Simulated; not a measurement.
# ZnS: under pressure, part 2 of 3

This session takes ZnS and sets out to follow cell and modes under pressure.

DFT PBEsol, scalar-relativistic, plane waves, PAW. Earlier steps stand in the parts before.

**3. Phonons at Γ at 5 GPa**

The COD entry's cell or inner coordinates are ideal or old and differ from later refinements, so a difference from it is no clean test against experiment.

Input file input.yaml:

```yaml
crystal:
  lattice:
    - [0.0, 2.6287753368, 2.6287753368]
    - [2.6287753368, 0.0, 2.6287753368]
    - [2.6287753368, 2.6287753368, 0.0]
  atoms:
    - { symbol: Zn, position: [0.25, 0.25, 0.25] }
    - { symbol: S, position: [0.0, 0.0, 0.0] }
basis:
  ecutwfc: 420
kpoints:
  mp_grid: { grid: [10, 10, 10] }
hamiltonian:
  xc: pbesol
scf:
  occupations: { method: fixed }
output:
  eigenvalues: true
phonons:
  method: dfpt
  dielectric: true
  rigid_motions: translations
  eigenvectors: true
```

Started as:

```bash
$ dft run input.yaml --threads 1 --pin off --max-ram 2560MiB --backend cpu --events-out ev --progress --plain --runs-dir out
```

Output:

```text
Warning: RAYON_NUM_THREADS=1 ignored (pool sized by the plan → 1); use --threads N
[... 7 set-up lines as earlier in the session ...]
Crystal: 2 atoms, lattice volume = 36.332 Å³
Basis set: ecut = 420 eV, 725 PW (Γ), exchange–correlation on 50×50×50 points (8 copies of the dense FFT grid, shifted against one another)
Bands: 13, of which v1, the nominal top of the filled ones, is band 9 counted from 1 (8 counted from 0)
[... 1 set-up line as earlier in the session ...]
k-points: 171 of 1000 (irreducible under 4 space group operations, time reversal used)
[... 10 set-up lines as earlier in the session ...]
SCF iter   1: F=—  HF=-4167.413751 eV  |F-HF|=—  |Δ(HF+E_count)|=         —  Δρ=5.73e-3  dr2=1.27e-2  ethr=1.77e-3  ⟨swp⟩=5.0  Hψ=12037  notcnv=0  defer=315
preconditioner: auto → none  [insulator: Δε(μ)=2.277 eV  Ē_g=12.509 eV  n_scr=14 (ndim 8)  ℏωp=26.1 eV  f_vac=0.014  ε∞_Penn≈5.4]
SCF iter   2: F=—  HF=-4167.409467 eV  |F-HF|=—  |Δ(HF+E_count)|=   4.28e-3  Δρ=9.21e-4  dr2=1.83e-4  ethr=7.07e-5  ⟨swp⟩=2.5  Hψ=5352  notcnv=0  defer=334
SCF iter   3: F=—  HF=-4167.409507 eV  |F-HF|=—  |Δ(HF+E_count)|=   4.03e-5  Δρ=9.38e-4  dr2=1.71e-4  ethr=1.02e-6  ⟨swp⟩=2.0  Hψ=4000  notcnv=0  defer=335
SCF iter   4: F=—  HF=-4167.409490 eV  |F-HF|=—  |Δ(HF+E_count)|=   1.68e-5  Δρ=2.46e-4  dr2=1.21e-5  ethr=9.52e-7  ⟨swp⟩=2.0  Hψ=3790  notcnv=0  defer=281
SCF iter   5: F=—  HF=-4167.409497 eV  |F-HF|=—  |Δ(HF+E_count)|=   7.11e-6  Δρ=4.29e-5  dr2=3.61e-7  ethr=6.70e-8  ⟨swp⟩=2.6  Hψ=4064  notcnv=0
SCF iter   6: F=—  HF=-4167.409498 eV  |F-HF|=—  |Δ(HF+E_count)|=   9.01e-7  Δρ=4.34e-6  dr2=3.03e-9  ethr=2.01e-9  ⟨swp⟩=2.0  Hψ=3437  notcnv=0
SCF iter   7: F=-4167.409498 eV  HF=-4167.409498 eV  |F-HF|=1.46e-11  |Δ(HF+E_count)|=   5.09e-9  Δρ=2.53e-7  dr2=1.25e-11  ethr=1.00e-12  ⟨swp⟩=5.8  Hψ=14449  notcnv=0
SCF 1 converged in 7 iterations: F = -4167.409498 eV  dr2 = 1.25e-11
NSCF: frozen V_eff on 2 k-points
DFPT response loops at Γ: preconditioner auto → none (the input reference at scf.mixing.eps_inf says where Resta's filter doesn't serve); β = 0.50; Broyden in place of MSR1
── the response to a field inside a basis, on 10×10×10 k-points: an SCF that follows is theirs, and a resumed run solves both again ──
Bands: 10, of which v1, the nominal top of the filled ones, is band 9 counted from 1 (8 counted from 0)
k-points: 110 of 1000 (irreducible under 6 space group operations, time reversal used)
[... 2 set-up lines as earlier in the session ...]
Eigensolver: Dense (110 Hₖ)
SCF iter   1: F=—  HF=-4167.409141 eV  |F-HF|=—  |Δ(HF+E_count)|=         —  Δρ=2.14e-4  dr2=5.32e-6  ethr=1.00e-1
preconditioner: auto → none  [insulator: Δε(μ)=2.563 eV  Ē_g=10.204 eV  n_scr=14 (ndim 8)  ℏωp=26.1 eV  f_vac=0.011  ε∞_Penn≈7.6]
SCF iter   2: F=—  HF=-4167.409140 eV  |F-HF|=—  |Δ(HF+E_count)|=   1.62e-6  Δρ=2.43e-4  dr2=9.78e-6  ethr=2.96e-8
SCF iter   3: F=—  HF=-4167.409141 eV  |F-HF|=—  |Δ(HF+E_count)|=   1.52e-6  Δρ=9.76e-5  dr2=2.66e-6  ethr=2.96e-8
SCF iter   4: F=-4167.409139 eV  HF=-4167.409139 eV  |F-HF|=8.10e-9  |Δ(HF+E_count)|=   2.05e-6  Δρ=1.06e-5  dr2=2.15e-8  ethr=1.48e-8
SCF 1 converged in 4 iterations: F = -4167.409139 eV  dr2 = 2.15e-8
DFPT response loops at Γ: mixed as the last ones told, above
SCF converged after 7 iterations
Free energy (F): -4167.409498 eV
Harris-Foulkes:  -4167.409498 eV  (|F-HF|=1.46e-11)
Internal energy: -4167.409498 eV  (E = F + TS)
E sigma→0 (E₀):  -4167.409498 eV
Fermi energy:    6.810820 eV
--- Per-component energies (eV) ---
  E_band       = 17.315394
  E_kinetic    = 240.259696
  E_local      = -1987.289175  (includes V_loc(G=0)·N_el)
  E_nonlocal   = 643.342344
  E_hartree    = 831.071118
  E_xc         = -233.072968
  E_vxc        = -141.562108  (∫ρ·V_xc dr)
  E_paw        = -2374.287211  (= ΣΔE_a)
  E_vpaw       = -399.577188  (= ΣTr[D̂ρ^β])
  E_aug_tail   = -0.000371  (compensation charges beyond the density's cutoff)
  E_ewald      = -1288.292234
  E_core_change = 0.859304  (= ΣΔE_core)
  E_smearing   = -0.000000  (= −TS)
  E_closure    = -0.000000  (closes the sum)
  Σ components = -4167.409498   (vs F -4167.409498, Δ=0.00e0)
--- Band table (eV; the first three rows and the last of 171) ---
  k-point 0: bands = ["-6.9596", "0.0665", "0.0665", "0.0665", "0.6688", "0.6688", "6.8108", "6.8108", "6.8108", "9.1405", "13.0049", "13.0049", "13.0049"]
  k-point 1: bands = ["-6.8715", "0.0603", "0.0830", "0.0830", "0.6671", "0.6671", "5.9641", "6.6961", "6.6961", "9.7581", "12.9496", "13.1960", "13.1960"]
  k-point 2: bands = ["-6.6266", "0.0617", "0.1233", "0.1233", "0.6666", "0.6666", "4.4866", "6.4204", "6.4204", "10.3457", "13.3179", "13.5678", "13.5678"]
  k-point 170: bands = ["-5.5085", "0.1913", "0.3641", "0.6006", "0.6174", "1.0966", "1.7508", "3.4226", "4.2140", "12.2493", "13.0002", "14.2970", "15.6840"]
--- Phonons (Γ-DFPT): 2 representative perturbations + reference, on 171 of 1000 k-points (Σ response iterations 6) ---
  k mesh reduced under 4 symmetry operations, with k and −k counted as one. Each operation leaves every solved perturbation unchanged. A smaller set is not considered because the run solves the response to a homogeneous field
  ASR residual: 1.548e-4 → 0.000e0 eV/Å²; symmetrization residual: 6.168e-7 eV/Å²
  ASR residual per site (eV/Å²): 6.62e-6 1.55e-4
  Γ frequencies (cm⁻¹): 0.00 0.00 0.00 306.83 306.83 306.83
  ε∞ (high-frequency dielectric tensor):
        6.091570     0.000000    -0.000000
        0.000000     6.091570     0.000000
       -0.000000     0.000000     6.091570
  ε⁰ (static dielectric tensor: ions relaxed, cell fixed):
        8.428247     0.000000    -0.000000
        0.000000     8.428247    -0.000000
       -0.000000    -0.000000     8.428247
  ε⁰ − ε∞ (ionic part):
        2.336677     0.000000    -0.000000
        0.000000     2.336677    -0.000000
       -0.000000    -0.000000     2.336677
  softest optical mode at Γ: 306.83 cm⁻¹; the repairs (sum rule, projections) moved no ω² at Γ by more than (1.16 cm⁻¹)²
  Born effective charges Z* (e; rows j = field, columns β = displacement):
    site 0:
         1.86926    0.00000    0.00000
         0.00000    1.86926    0.00000
        -0.00000    0.00000    1.86926
    site 1:
        -1.86926   -0.00000   -0.00000
        -0.00000   -1.86926   -0.00000
         0.00000   -0.00000   -1.86926
  Z* charge neutrality: 7.798e-6 e pre-enforcement
  solved inside a basis spanned on kpoints, on 10×10×10 k-points, its susceptibility summed on 14×14×14: ε∞ is read to err by 1.6e-2, Z* by 1.2e-2 e (field_mesh: kpoints solves on kpoints); Z* is corrected for what the basis lacks
  optical modes at Γ without the LO–TO term, one row a degenerate level:
      ω (cm⁻¹)  modes    IR ((D/Å)²/amu)
        306.83      3            11.2422
  optical modes at Γ + LO–TO along q̂ = [1.0000, 0.0000, 0.0000]:
      ω (cm⁻¹)  modes    IR ((D/Å)²/amu)
        306.83      2             7.4948
        360.91      1             3.7474
  optical modes at Γ + LO–TO along q̂ = [0.0000, 1.0000, 0.0000]:
      ω (cm⁻¹)  modes    IR ((D/Å)²/amu)
        306.83      2             7.4948
        360.91      1             3.7474
  optical modes at Γ + LO–TO along q̂ = [0.0000, 0.0000, 1.0000]:
      ω (cm⁻¹)  modes    IR ((D/Å)²/amu)
        306.83      2             7.4948
        360.91      1             3.7474
```

It took 85 s on 1 thread of Arm Neoverse V1, shared host; peak memory 0.59 GiB.

The optical modes at Γ, the three translations left out and without the macroscopic field of LO modes (i: imaginary):

| cm⁻¹ | modes | IR intensity ((D/Å)²/amu) |
| --- | --- | --- |
| 307 | 3 | 11.24 |

Diagonal Born charges in e, distinct sites:

| atom | Z*xx | Z*yy | Z*zz | mean |
| --- | --- | --- | --- | --- |
| Zn1 | 1.87 | 1.87 | 1.87 | 1.87 |
| S2 | -1.87 | -1.87 | -1.87 | -1.87 |

Each polar mode adds Δε = (4.92064×10⁷/V)·S/ν² along x (S its oscillator strength in e²/amu, ν in cm⁻¹, V = 36.33 Å³):

| ν (cm⁻¹) | S_xx | Δε |
| --- | --- | --- |
| 306.8 | 0.1624 | 2.34 |

The sum is 2.34; with ε∞,xx = 6.09 that makes 8.43, and the run's static tensor has 8.43.

For a wave vector along x the longitudinal modes lie at 361 cm⁻¹. The Lyddane–Sachs–Teller product Π(ν_LO/ν_TO)² = 1.38 matches ε0/ε∞ = 1.38.

**4. The cell under 15 GPa**

At a set pressure the run lowers the enthalpy E + PV, so the energy alone may rise along the way.

input.yaml: that of step 3 with these lines changed.

```diff
@@ -17,7 +17,9 @@
 output:
+  forces: true
+  stress: true
   eigenvalues: true
-phonons:
-  method: dfpt
-  dielectric: true
-  rigid_motions: translations
-  eigenvectors: true
+relax:
+  adjacent_minimum: "off"
+  f_tol: 0.001
+  max_steps: 60
+  cell: { stress_tol: 0.02, p_target: 15.0 }
```

Started as:

```bash
$ dft run input.yaml --threads 1 --pin off --max-ram 2560MiB --backend cpu --events-out ev --progress --plain --runs-dir out
```

Output:

```text
Warning: RAYON_NUM_THREADS=1 ignored (pool sized by the plan → 1); use --threads N
[... 7 set-up lines as earlier in the session ...]
Crystal: 2 atoms, lattice volume = 36.332 Å³
Basis set: ecut = 420 eV, 725 PW (Γ), exchange–correlation on 50×50×50 points (8 copies of the dense FFT grid, shifted against one another)
Bands: 13, of which v1, the nominal top of the filled ones, is band 9 counted from 1 (8 counted from 0)
[... 1 set-up line as earlier in the session ...]
Space group: F-43m (ITA 216), of the structure as read, at distance tolerance 3.3e-5 Å
k-points: 47 of 1000 (time reversal used)
[... 10 set-up lines as earlier in the session ...]
SCF iter   1: F=—  HF=-4167.413774 eV  |F-HF|=—  |Δ(HF+E_count)|=         —  Δρ=5.74e-3  dr2=1.27e-2  ethr=1.77e-3  ⟨swp⟩=5.0  Hψ=3313  notcnv=0  defer=82
preconditioner: auto → none  [insulator: Δε(μ)=2.277 eV  Ē_g=12.509 eV  n_scr=14 (ndim 8)  ℏωp=26.1 eV  f_vac=0.014  ε∞_Penn≈5.4]
SCF iter   2: F=—  HF=-4167.409478 eV  |F-HF|=—  |Δ(HF+E_count)|=   4.30e-3  Δρ=9.22e-4  dr2=1.83e-4  ethr=7.07e-5  ⟨swp⟩=2.6  Hψ=1481  notcnv=0  defer=89
SCF iter   3: F=—  HF=-4167.409516 eV  |F-HF|=—  |Δ(HF+E_count)|=   3.76e-5  Δρ=9.38e-4  dr2=1.71e-4  ethr=1.02e-6  ⟨swp⟩=2.0  Hψ=1100  notcnv=0  defer=89
SCF iter   4: F=—  HF=-4167.409499 eV  |F-HF|=—  |Δ(HF+E_count)|=   1.62e-5  Δρ=2.46e-4  dr2=1.20e-5  ethr=9.53e-7  ⟨swp⟩=2.0  Hψ=1036  notcnv=0  defer=70
SCF iter   5: F=—  HF=-4167.409498 eV  |F-HF|=—  |Δ(HF+E_count)|=   1.75e-6  Δρ=4.27e-5  dr2=3.53e-7  ethr=6.68e-8  ⟨swp⟩=2.7  Hψ=1157  notcnv=0
SCF iter   6: F=-4167.409498 eV  HF=-4167.409498 eV  |F-HF|=4.34e-9  |Δ(HF+E_count)|=   3.52e-7  Δρ=4.23e-6  dr2=2.90e-9  ethr=5.56e-10  ⟨swp⟩=6.1  Hψ=3257  notcnv=0
SCF 1 converged in 6 iterations: F = -4167.409498 eV  dr2 = 2.90e-9
relax step   1: F+E_penalty+E_count = -4167.40949808 eV  Δ(F+E_penalty+E_count) = +0.000e0 eV  max|allowed force component| = 1.943e-16 eV/Å  Δτ_max = 0.0000 Å  P = +4.998 GPa  Ω = 36.332 Å³  (6 SCF iters, dr2 threshold 1.00e-7 eV, accepted)
Crystal: 2 atoms, lattice volume = 34.122 Å³
Basis set: ecut = 420 eV, 645 PW (Γ), exchange–correlation on 50×50×50 points (8 copies of the dense FFT grid, shifted against one another)
[... 2 set-up lines as earlier in the session ...]
iter 1 solved again at ethr=2.67e-5 eV; its pass at ethr=3.10e-3 eV (dr2=4.81e-3 eV) is discarded
SCF iter   1: F=—  HF=-4167.295849 eV  |F-HF|=—  |Δ(HF+E_count)|=         —  Δρ=4.30e-3  dr2=4.88e-3  ethr=2.67e-5  ⟨swp⟩=1.5  Hψ=4074  notcnv=0  defer=89
preconditioner: auto → none  [insulator: Δε(μ)=2.617 eV  Ē_g=12.856 eV  n_scr=14 (ndim 8)  ℏωp=27.0 eV  f_vac=0.001  ε∞_Penn≈5.4]
SCF iter   2: F=—  HF=-4167.294826 eV  |F-HF|=—  |Δ(HF+E_count)|=   1.02e-3  Δρ=1.15e-3  dr2=5.62e-4  ethr=2.67e-5  ⟨swp⟩=2.1  Hψ=1072  notcnv=0  defer=89
SCF iter   3: F=—  HF=-4167.294672 eV  |F-HF|=—  |Δ(HF+E_count)|=   1.54e-4  Δρ=1.40e-3  dr2=3.27e-4  ethr=3.12e-6  ⟨swp⟩=2.0  Hψ=1086  notcnv=0  defer=89
SCF iter   4: F=—  HF=-4167.294594 eV  |F-HF|=—  |Δ(HF+E_count)|=   7.80e-5  Δρ=1.16e-4  dr2=3.64e-6  ethr=1.81e-6  ⟨swp⟩=2.1  Hψ=1075  notcnv=0  defer=83
SCF iter   5: F=—  HF=-4167.294587 eV  |F-HF|=—  |Δ(HF+E_count)|=   6.32e-6  Δρ=3.97e-5  dr2=2.78e-7  ethr=2.02e-8  ⟨swp⟩=2.0  Hψ=1020  notcnv=0
SCF iter   6: F=-4167.294588 eV  HF=-4167.294588 eV  |F-HF|=2.99e-9  |Δ(HF+E_count)|=   1.63e-7  Δρ=2.74e-6  dr2=2.92e-9  ethr=1.11e-9  ⟨swp⟩=6.0  Hψ=3437  notcnv=0
SCF 2 converged in 6 iterations: F = -4167.294588 eV  dr2 = 2.92e-9
relax step   2: F+E_penalty+E_count = -4167.29458758 eV  Δ(F+E_penalty+E_count) = +1.149e-1 eV  max|allowed force component| = 3.701e-17 eV/Å  Δτ_max = 0.0000 Å  P = +12.203 GPa  Ω = 34.122 Å³  energy of the carried Pulay correction = +1.064e-3 eV  (6 SCF iters, dr2 threshold 2.00e-7 eV, accepted)
Crystal: 2 atoms, lattice volume = 33.335 Å³
iter 1 solved again at ethr=4.73e-6 eV; its pass at ethr=3.10e-3 eV (dr2=8.51e-4 eV) is discarded
SCF iter   1: F=—  HF=-4167.227620 eV  |F-HF|=—  |Δ(HF+E_count)|=         —  Δρ=1.83e-3  dr2=8.59e-4  ethr=4.73e-6  ⟨swp⟩=1.6  Hψ=3595  notcnv=0  defer=82
preconditioner: auto → none  [insulator: Δε(μ)=2.719 eV  Ē_g=13.001 eV  n_scr=14 (ndim 8)  ℏωp=27.3 eV  f_vac=0.002  ε∞_Penn≈5.4]
SCF iter   2: F=—  HF=-4167.227438 eV  |F-HF|=—  |Δ(HF+E_count)|=   1.82e-4  Δρ=4.88e-4  dr2=9.70e-5  ethr=4.73e-6  ⟨swp⟩=2.0  Hψ=1078  notcnv=0  defer=89
SCF iter   3: F=—  HF=-4167.227397 eV  |F-HF|=—  |Δ(HF+E_count)|=   4.15e-5  Δρ=5.60e-4  dr2=5.19e-5  ethr=5.39e-7  ⟨swp⟩=2.0  Hψ=1075  notcnv=0  defer=83
SCF iter   4: F=—  HF=-4167.227385 eV  |F-HF|=—  |Δ(HF+E_count)|=   1.18e-5  Δρ=6.99e-5  dr2=1.19e-6  ethr=2.88e-7  ⟨swp⟩=2.1  Hψ=896  notcnv=0  defer=47
SCF iter   5: F=-4167.227385 eV  HF=-4167.227385 eV  |F-HF|=3.55e-8  |Δ(HF+E_count)|=   2.04e-7  Δρ=1.48e-5  dr2=3.90e-8  ethr=1.11e-9  ⟨swp⟩=6.6  Hψ=3581  notcnv=0
SCF 3 converged in 5 iterations: F = -4167.227385 eV  dr2 = 3.90e-8
relax step   3: F+E_penalty+E_count = -4167.22738530 eV  Δ(F+E_penalty+E_count) = +6.720e-2 eV  max|allowed force component| = 5.782e-17 eV/Å  Δτ_max = 0.0000 Å  P = +15.382 GPa  Ω = 33.335 Å³  energy of the carried Pulay correction = +1.460e-3 eV  (5 SCF iters, dr2 threshold 2.00e-7 eV, accepted)
Crystal: 2 atoms, lattice volume = 33.425 Å³
iter 1 solved again at ethr=6.25e-8 eV; its pass at ethr=3.10e-3 eV (dr2=1.13e-5 eV) is discarded
SCF iter   1: F=—  HF=-4167.235864 eV  |F-HF|=—  |Δ(HF+E_count)|=         —  Δρ=2.18e-4  dr2=1.22e-5  ethr=6.25e-8  ⟨swp⟩=2.1  Hψ=3490  notcnv=0  defer=1
preconditioner: auto → none  [insulator: Δε(μ)=2.705 eV  Ē_g=13.000 eV  n_scr=14 (ndim 8)  ℏωp=27.2 eV  f_vac=0.003  ε∞_Penn≈5.4]
SCF iter   2: F=—  HF=-4167.235856 eV  |F-HF|=—  |Δ(HF+E_count)|=   8.00e-6  Δρ=5.94e-5  dr2=1.37e-6  ethr=6.25e-8  ⟨swp⟩=2.0  Hψ=984  notcnv=0  defer=10
SCF iter   3: F=—  HF=-4167.235856 eV  |F-HF|=—  |Δ(HF+E_count)|=   5.91e-7  Δρ=6.45e-5  dr2=6.89e-7  ethr=1.11e-9  ⟨swp⟩=7.0  Hψ=3837  notcnv=0
SCF iter   4: F=-4167.235856 eV  HF=-4167.235856 eV  |F-HF|=2.20e-8  |Δ(HF+E_count)|=   1.69e-7  Δρ=1.50e-5  dr2=5.30e-8  ethr=1.11e-9  ⟨swp⟩=3.8  Hψ=2969  notcnv=0
SCF 4 converged in 4 iterations: F = -4167.235856 eV  dr2 = 5.30e-8
relax step   4: F+E_penalty+E_count = -4167.23585554 eV  Δ(F+E_penalty+E_count) = -8.470e-3 eV  max|allowed force component| = 6.014e-17 eV/Å  Δτ_max = 0.0000 Å  P = +15.000 GPa  Ω = 33.425 Å³  energy of the carried Pulay correction = +1.414e-3 eV  (4 SCF iters, dr2 threshold 2.00e-7 eV, accepted)
[... 1 set-up line as earlier in the session ...]
iter 1 solved again at ethr=2.56e-7 eV; its pass at ethr=3.10e-3 eV (dr2=4.61e-5 eV) is discarded
SCF iter   1: F=—  HF=-4167.234551 eV  |F-HF|=—  |Δ(HF+E_count)|=         —  Δρ=1.29e-4  dr2=1.26e-6  ethr=2.56e-7  ⟨swp⟩=2.9  Hψ=4862  notcnv=0  defer=83
preconditioner: auto → none  [insulator: Δε(μ)=2.705 eV  Ē_g=12.999 eV  n_scr=14 (ndim 8)  ℏωp=27.2 eV  f_vac=0.003  ε∞_Penn≈5.4]
SCF iter   2: F=—  HF=-4167.234544 eV  |F-HF|=—  |Δ(HF+E_count)|=   6.55e-6  Δρ=1.56e-4  dr2=3.74e-6  ethr=7.02e-9  ⟨swp⟩=2.0  Hψ=993  notcnv=0  defer=79
SCF iter   3: F=—  HF=-4167.234545 eV  |F-HF|=—  |Δ(HF+E_count)|=   3.37e-7  Δρ=4.41e-5  dr2=4.60e-7  ethr=7.02e-9  ⟨swp⟩=2.0  Hψ=989  notcnv=0  defer=79
SCF iter   4: F=—  HF=-4167.234544 eV  |F-HF|=—  |Δ(HF+E_count)|=   3.63e-7  Δρ=6.14e-6  dr2=4.93e-9  ethr=2.56e-9  ⟨swp⟩=2.0  Hψ=987  notcnv=0  defer=79
SCF iter   5: F=—  HF=-4167.234544 eV  |F-HF|=—  |Δ(HF+E_count)|=   1.40e-9  Δρ=1.62e-6  dr2=2.71e-10  ethr=2.74e-11  ⟨swp⟩=2.7  Hψ=1036  notcnv=0  defer=79
SCF iter   6: F=-4167.234544 eV  HF=-4167.234544 eV  |F-HF|=2.73e-12  |Δ(HF+E_count)|=  2.31e-10  Δρ=1.73e-7  dr2=2.87e-12  ethr=1.00e-12  ⟨swp⟩=6.6  Hψ=4062  notcnv=0
SCF 5 converged in 6 iterations: F = -4167.234544 eV  dr2 = 2.87e-12
relax step   5: F+E_penalty+E_count = -4167.23454418 eV  Δ(F+E_penalty+E_count) = +1.311e-3 eV  max|allowed force component| = 6.592e-17 eV/Å  Δτ_max = 0.0000 Å  P = +14.986 GPa  Ω = 33.425 Å³  stress off target by 1.43e-2 GPa  SCF on the basis re-selected at this cell (its energy is not comparable with the rows above)  (6 SCF iters)
basis re-selected at this cell: Δ(F+E_penalty+E_count) = +1.311e-3 eV, ΔP = -0.014 GPa vs the last step (what re-selecting the basis moved, of the pressure what is left beyond the Pulay correction that the steps carried, after the strain that the cell walked since its last selection, with what the two solves' SCF thresholds leave and, on support functions, any second-order correction that the steps lacked; it is no measure of the basis error at this ecutwfc). This SCF's stress stands 1.43e-2 GPa from its target on what of the cell is left free (relax.cell.stress_tol is 2.00e-2 GPa) and its largest allowed force component is 6.59e-17 eV/Å (relax.f_tol is 1.00e-3 eV/Å): within both
SCF converged after 6 iterations
Free energy (F): -4167.234544 eV
Harris-Foulkes:  -4167.234544 eV  (|F-HF|=2.73e-12)
Internal energy: -4167.234544 eV  (E = F + TS)
E sigma→0 (E₀):  -4167.234544 eV
Fermi energy:    8.061033 eV
--- Per-component energies (eV) ---
  E_band       = 33.040070
  E_kinetic    = 242.953287
  E_local      = -1931.108424  (includes V_loc(G=0)·N_el)
  E_nonlocal   = 642.611040
  E_hartree    = 809.789186
  E_xc         = -234.581963
  E_vxc        = -143.516638  (∫ρ·V_xc dr)
  E_paw        = -2373.150733  (= ΣΔE_a)
  E_vpaw       = -397.477219  (= ΣTr[D̂ρ^β])
  E_aug_tail   = -0.000349  (compensation charges beyond the density's cutoff)
  E_ewald      = -1324.605892
  E_core_change = 0.859304  (= ΣΔE_core)
  E_smearing   = -0.000000  (= −TS)
  E_closure    = -0.000000  (closes the sum)
  Σ components = -4167.234544   (vs F -4167.234544, Δ=0.00e0)
--- Forces (eV/Å), atoms counted from 1 ---
  atom   1  Zn    -0.00000000    -0.00000000     0.00000000
  atom   2  S      0.00000000    -0.00000000    -0.00000000
  max |Σ_I F_I| component: 5.55e-17 eV/Å
--- Stress (GPa, compression-positive) ---
       14.985727       0.000000       0.000000
        0.000000      14.985727       0.000000
        0.000000       0.000000      14.985727
  P = ⅓ Tr σ = 14.9857 GPa (149.857 kbar)
--- Band table (eV; the first three rows and the last of 47) ---
  k-point 0: bands = ["-6.4104", "0.8570", "0.8570", "0.8570", "1.5726", "1.5726", "8.0610", "8.0610", "8.0610", "10.7658", "14.1383", "14.1383", "14.1383"]
  k-point 1: bands = ["-6.3100", "0.8448", "0.8762", "0.8762", "1.5703", "1.5703", "7.1722", "7.9274", "7.9274", "11.3659", "14.1363", "14.3514", "14.3514"]
  k-point 2: bands = ["-6.0294", "0.8303", "0.9234", "0.9234", "1.5694", "1.5694", "5.5777", "7.6102", "7.6102", "11.8523", "14.6911", "14.7585", "14.7585"]
  k-point 46: bands = ["-4.6735", "0.9163", "1.2683", "1.3891", "1.5584", "2.1399", "2.5948", "4.4152", "4.6549", "13.0879", "14.1244", "16.6246", "16.6273"]
--- Relaxed structure (4 steps of the walk, 4 accepted, 1 SCFs on fresh bases) ---
  F+E_penalty+E_count = -4167.23454418 eV   max|allowed force component| = 6.592e-17 eV/Å   (the final SCF, on the basis selected at the relaxed cell)
  cell:  # Å, volume = 33.4252 Å³
    - [1.5355078154960715e-33, 2.5567082799878493, 2.5567082799878493]
    - [2.5567082799878493, 4.796282427236888e-33, 2.5567082799878493]
    - [2.5567082799878493, 2.5567082799878493, 4.9937280969601855e-33]
  atoms:
    - { symbol: Zn, position: [0.25000000000000006, 0.25000000000000006, 0.25000000000000006] }
    - { symbol: S, position: [-7.994104344679923e-34, 5.84962384744359e-34, 8.558842980962801e-34] }
```

Run time: 16 s. Hardware: 1 thread of Arm Neoverse V1, shared host; peak memory 0.31 GiB.

Relaxation path:

| step | energy from step 1 (eV/cell) | largest force component (eV/Å) | pressure (GPa) | volume (Å³) |
| --- | --- | --- | --- | --- |
| 1 | 0.0000 | 0.0000 | 5.00 | 36.33 |
| 2 | 0.1149 | 0.0000 | 12.20 | 34.12 |
| 3 | 0.1821 | 0.0000 | 15.38 | 33.34 |
| 4 | 0.1736 | 0.0000 | 15.00 | 33.43 |
| 5 | 0.1750 | 0.0000 | 14.99 | 33.43 |

Step 1 is the start. Step 5 repeats the geometry before it on a plane-wave basis chosen anew for that cell, so its energy need not be comparable with the rows above.

Lengths and angles in the start's conventional setting:

«Before» is this run's own start.

|  | before | after | change |
| --- | --- | --- | --- |
| a (Å) | 5.258 | 5.113 | -2.7 % |
| b (Å) | 5.258 | 5.113 | -2.7 % |
| c (Å) | 5.258 | 5.113 | -2.7 % |
| volume (Å³/atom) | 18.17 | 16.71 | -8.0 % |
| shortest distance (Å) | 2.277 | 2.214 | -2.7 % |
| space group (0.01 Å) | F-43m | F-43m | same |

Forces and stress were held to the start's 24 operations: a distortion of lower symmetry was not tested.

[end of part 2 of 3]
